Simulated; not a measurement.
# GePH₃ (triplet): one geometry, many settings at a displaced geometry (v1)

Aim: run GePH₃ (triplet) at one geometry under a spread of methods and options, and see what each costs and gives.

Computed with an electronic-structure code, Gaussian basis. Level: the settings change from run to run.

29 further runs of the same task are left out: 2 for a known fault of the program, 16 that didn't finish, 11 set aside as unsound or not needed.

## Step 1: The system

The geometry is a PBE0/def2-TZVP stationary point (not a proven minimum) with its atoms shifted at random (size 0.040 Å). No spin-orbit coupling is included. The filled d shell of Ge may be among the frozen orbitals whatever the setting's name suggests; the logs give the count.

5 atoms, charge 0, spin multiplicity 3.

Atoms are counted from 1 here; the program's logs count them from 0.

Bond lengths: Ge1–P2 2.311 Å, Ge1–H3 1.565 Å, Ge1–H4 1.549 Å, Ge1–H5 1.638 Å. Angles: P2–Ge1–H3 108.3°, P2–Ge1–H4 112.2°, P2–Ge1–H5 112.1°, H3–Ge1–H4 111.5°, H3–Ge1–H5 106.0°, H4–Ge1–H5 106.6°.

## Step 2: MP2 on UHF/def2-mTZVP

The input, in.yaml:

```yaml
crystal:
  periodic: [false, false, false]
  atoms:
    - {symbol: Ge, position_ang: [-0.655235, -0.000309, 0.005569]}
    - {symbol: P, position_ang: [1.655732, 0.000480, -0.008688]}
    - {symbol: H, position_ang: [-1.147588, 1.484516, -0.045156]}
    - {symbol: H, position_ang: [-1.232793, -0.748603, 1.233050]}
    - {symbol: H, position_ang: [-1.278568, -0.728410, -1.322241]}
basis:
  gaussian: {orbitals: def2-mTZVP}
magnetization: {spin_polarized: true, initial_magnetization: 2}
correlation: {method: mp2, electrons: outside_noble_gas}
```

Started as:

```sh
> dft run in.yaml --threads 1 --pin off --events-out ev --progress --plain --max-ram 2393MiB
```

Standard output:

```text
Functional definition: HF
  name "HF"
  cite "Fock, Z. Phys. 61, 126 (1930) doi:10.1007/BF01340294"
  parent pbe
  exchange = exact_x
  correlation = 0
622 factors; integrals over basis functions are off by at most 7.7e-4 eV
mean field evaluation 1: about -65791.0081 eV, gradient 8.7e0 eV
mean field evaluation 2: about -65791.0086 eV, gradient 8.7e0 eV
mean field evaluation 4: about -65792.0457 eV, gradient 2.1e0 eV
mean field evaluation 8: about -65792.0750 eV, gradient 6.4e-2 eV
mean field -65792.07514518 eV, -2417.8141661153 hartree, gradient 1.5e-6 eV, S^2 2.017977; 0 other end points of the search recorded, 0 dependent functions left out
19 core orbitals not correlated: weight in the atoms' cores, before any rotation towards them, 0.999 or more for the frozen orbitals, at most 0.000 for the correlated occupied ones
reference -65792.07514518 eV, -2417.8141661153 hartree; 7, 5 occupied and 41, 43 virtual orbitals, 622 factors
second order -4.20876133 eV of doubles, -0.00000000 eV of singles
Total energy: -65796.28390652 eV, -2417.9688352414 hartree
```

Wall time 3.5 s (1 thread of Intel Xeon at 2.50GHz, shared host).

From the report: ⟨S²⟩ of the determinant 2.018 (pure triplet: 2.00).

## Step 3: MP2 on ROHF/STO-3G

in.yaml: that of step 2 with these lines changed.

```diff
@@ -9,4 +9,4 @@
 basis:
-  gaussian: {orbitals: def2-mTZVP}
-magnetization: {spin_polarized: true, initial_magnetization: 2}
+  gaussian: {orbitals: STO-3G}
+magnetization: {spin_polarized: false, initial_magnetization: 2}
 correlation: {method: mp2, electrons: outside_noble_gas}
```

Launched as before.

Standard output:

```text
Functional definition: HF
  name "HF"
  cite "Fock, Z. Phys. 61, 126 (1930) doi:10.1007/BF01340294"
  parent pbe
  exchange = exact_x
  correlation = 0
310 factors; integrals over basis functions are off by at most 3.0e-5 eV
mean field evaluation 1: about -65045.2525 eV, gradient 6.8e0 eV
mean field evaluation 2: about -65045.2568 eV, gradient 6.8e0 eV
mean field evaluation 4: about -65045.6574 eV, gradient 4.6e-1 eV
mean field evaluation 8: about -65045.6594 eV, gradient 2.3e-6 eV
mean field -65045.65939590 eV, -2390.3838932677 hartree, gradient 3.5e-6 eV, S^2 2.000000; 0 other end points of the search recorded, 0 dependent functions left out
mean field evaluation 16: about -65045.7358 eV, gradient 2.5e-3 eV
19 core orbitals not correlated, not the lowest: weight in the atoms' cores, before any rotation towards them, 0.683 or more for the frozen orbitals, at most 0.303 for the correlated occupied ones
reference -65045.65939590 eV, -2390.3838932677 hartree; 7, 5 occupied and 4, 6 virtual orbitals, 310 factors
second order -1.26871702 eV of doubles, -0.03528146 eV of singles
Total energy: -65046.96339438 eV, -2390.4318143281 hartree
```

It took 1.5 s on 1 thread of Intel Xeon at 2.50GHz, shared host.

## Step 4: CCSD(T) on UHF/cc-pVDZ

in.yaml: that of step 3 with these lines changed.

```diff
@@ -9,4 +9,5 @@
 basis:
-  gaussian: {orbitals: STO-3G}
-magnetization: {spin_polarized: false, initial_magnetization: 2}
-correlation: {method: mp2, electrons: outside_noble_gas}
+  gaussian: {orbitals: cc-pVDZ}
+magnetization: {spin_polarized: true, initial_magnetization: 2}
+correlation: {method: ccsd_t, electrons: outside_noble_gas, diis_vectors: 2}
+accuracy: high
```

The command is unchanged.

Standard output, cut to the lines that bear on the results:

```text
Functional definition: HF
  name "HF"
  cite "Fock, Z. Phys. 61, 126 (1930) doi:10.1007/BF01340294"
  parent pbe
[...]
1310 factors; integrals over basis functions are off by at most 4.4e-9 eV
[...]
mean field -65791.39064804 eV, -2417.7890113091 hartree, gradient 2.5e-8 eV, S^2 2.019181; 1 other end points of the search recorded, 0 dependent functions left out
determinant -65791.39064804 eV, -2417.7890113091 hartree, with singles and doubles -65797.31835003 eV, -2418.0068503396 hartree
determinant -65788.73552840 eV, -2417.6914374621 hartree, with singles and doubles -65794.72130983 eV, -2417.9114108724 hartree
19 core orbitals not correlated: weight in the atoms' cores, before any rotation towards them, 0.999 or more for the frozen orbitals, at most 0.000 for the correlated occupied ones
reference -65791.39064804 eV, -2417.7890113091 hartree; 7, 5 occupied and 34, 36 virtual orbitals, 1310 factors
second order -4.77450489 eV of doubles, -0.00000000 eV of singles
cycle   1  -5.92770033 eV  change    1.7e-6 eV  update   4.0e-4
[...]
cycle  24  -5.92775650 eV  change  -6.7e-12 eV  update   1.1e-9
perturbative correction -0.14691616 eV, -0.0053990693 hartree
Total energy: -65797.46532069 eV, -2418.0122514117 hartree
```

Wall time 29 s (1 thread of Intel Xeon at 2.50GHz, shared host).

From the report: ⟨S²⟩ of the determinant 2.019 (pure triplet: 2.00); correlation -6.0747 eV; T1 0.015; largest double amplitude 0.05.

## Step 5: NEVPT2(2,5)/STO-3G

in.yaml: that of step 4 with these lines changed.

```diff
@@ -9,5 +9,6 @@
 basis:
-  gaussian: {orbitals: cc-pVDZ}
-magnetization: {spin_polarized: true, initial_magnetization: 2}
-correlation: {method: ccsd_t, electrons: outside_noble_gas, diis_vectors: 2}
+  gaussian: {orbitals: STO-3G}
+magnetization: {spin_polarized: false, initial_magnetization: 2}
+correlation: {method: sc_nevpt2, electrons: all, active_space: {window: {electrons: 2, orbitals: 5}}}
 accuracy: high
+scf: {lower_state_search: full}
```

The command is unchanged.

Standard output, cut to the lines that bear on the results:

```text
Functional definition: HF
  name "HF"
  cite "Fock, Z. Phys. 61, 126 (1930) doi:10.1007/BF01340294"
  parent pbe
[...]
451 factors; integrals over basis functions are off by at most 3.2e-9 eV
[...]
mean field -65045.65958977 eV, -2390.3839003924 hartree, gradient 2.0e-8 eV, S^2 2.000000; 5 other end points of the search recorded, 0 dependent functions left out
reference -65045.65958977 eV, -2390.3839003924 hartree; 26, 24 occupied and 4, 6 virtual orbitals, 451 factors
state -65045.65997540 eV, -2390.3839145641 hartree
state -65045.65997540 eV, -2390.3839145641 hartree; corrected -65046.94979615 eV, -2390.4313146022 hartree
WARN: 3 active orbitals are nearly empty or full. The corrections depend on them more than the energy does, and are more stable in an active space without them
Total energy: -65046.94979615 eV, -2390.4313146022 hartree
```

Run time: 8 s. Hardware: 1 thread of Intel Xeon at 2.50GHz, shared host.

From the report: 25 determinants; active occupations 1.00, 1.00, 0.00, 0.00, 0.00. The report marks this result as in doubt.

## Step 6: MP2 on ROHF/cc-pVDZ

in.yaml: that of step 5 with these lines changed.

```diff
@@ -9,6 +9,4 @@
 basis:
-  gaussian: {orbitals: STO-3G}
+  gaussian: {orbitals: cc-pVDZ}
 magnetization: {spin_polarized: false, initial_magnetization: 2}
-correlation: {method: sc_nevpt2, electrons: all, active_space: {window: {electrons: 2, orbitals: 5}}}
-accuracy: high
-scf: {lower_state_search: full}
+correlation: {method: mp2, electrons: outside_noble_gas}
```

Launched as before.

Standard output:

```text
Functional definition: HF
  name "HF"
  cite "Fock, Z. Phys. 61, 126 (1930) doi:10.1007/BF01340294"
  parent pbe
  exchange = exact_x
  correlation = 0
647 factors; integrals over basis functions are off by at most 9.5e-4 eV
mean field evaluation 1: about -65790.3415 eV, gradient 9.7e0 eV
mean field evaluation 2: about -65790.3452 eV, gradient 9.7e0 eV
mean field evaluation 4: about -65791.2307 eV, gradient 7.2e-1 eV
mean field evaluation 8: about -65791.2339 eV, gradient 2.2e-4 eV
mean field -65791.23390021 eV, -2417.7832509326 hartree, gradient 7.2e-7 eV, S^2 2.000000; 0 other end points of the search recorded, 0 dependent functions left out
mean field evaluation 16: about -65791.3888 eV, gradient 2.9e-1 eV
19 core orbitals not correlated: weight in the atoms' cores, before any rotation towards them, 0.999 or more for the frozen orbitals, at most 0.000 for the correlated occupied ones
reference -65791.23390021 eV, -2417.7832509326 hartree; 7, 5 occupied and 34, 36 virtual orbitals, 647 factors
second order -4.86323681 eV of doubles, -0.08988433 eV of singles
Total energy: -65796.18702134 eV, -2417.9652747769 hartree
```

Wall time 5 s (1 thread of Intel Xeon at 2.50GHz, shared host).

## Step 7: All runs side by side

Where basis and cores are those of an earlier UCCSDT(Q)/cc-pVDZ run (-65797.5042 eV), and the state is the same kind, the miss against it is given. † marks a result that the program doubts.

```csv
level,correlated,functions,energy (eV),from UCCSDT(Q) (meV),time
MP2 on UHF/def2-mTZVP,outside noble gas,67,-65796.2839,,3.5 s
MP2 on ROHF/STO-3G,outside noble gas,30,-65046.9634,,1.5 s
CCSD(T) on UHF/cc-pVDZ,outside noble gas,60,-65797.4653,38.9,29 s
"NEVPT2(2,5)/STO-3G †",all,30,-65046.9498,,8 s
MP2 on ROHF/cc-pVDZ,outside noble gas,60,-65796.1870,1317.2,5 s
```

## Step 8: Summary of results

```
quantity                         value
    runs                             5
quickest     MP2 on ROHF/STO-3G, 1.5 s
 slowest  CCSD(T) on UHF/cc-pVDZ, 29 s
```

What this shows: Total energies in different bases, with other cores or another treatment of relativity can't be set against each other. CCSD(T) on UHF/cc-pVDZ took 19 times as long as MP2 on ROHF/STO-3G; the jobs differ in more than the method. Among the correlated runs with a miss given, it spans +39 to +1317 meV.
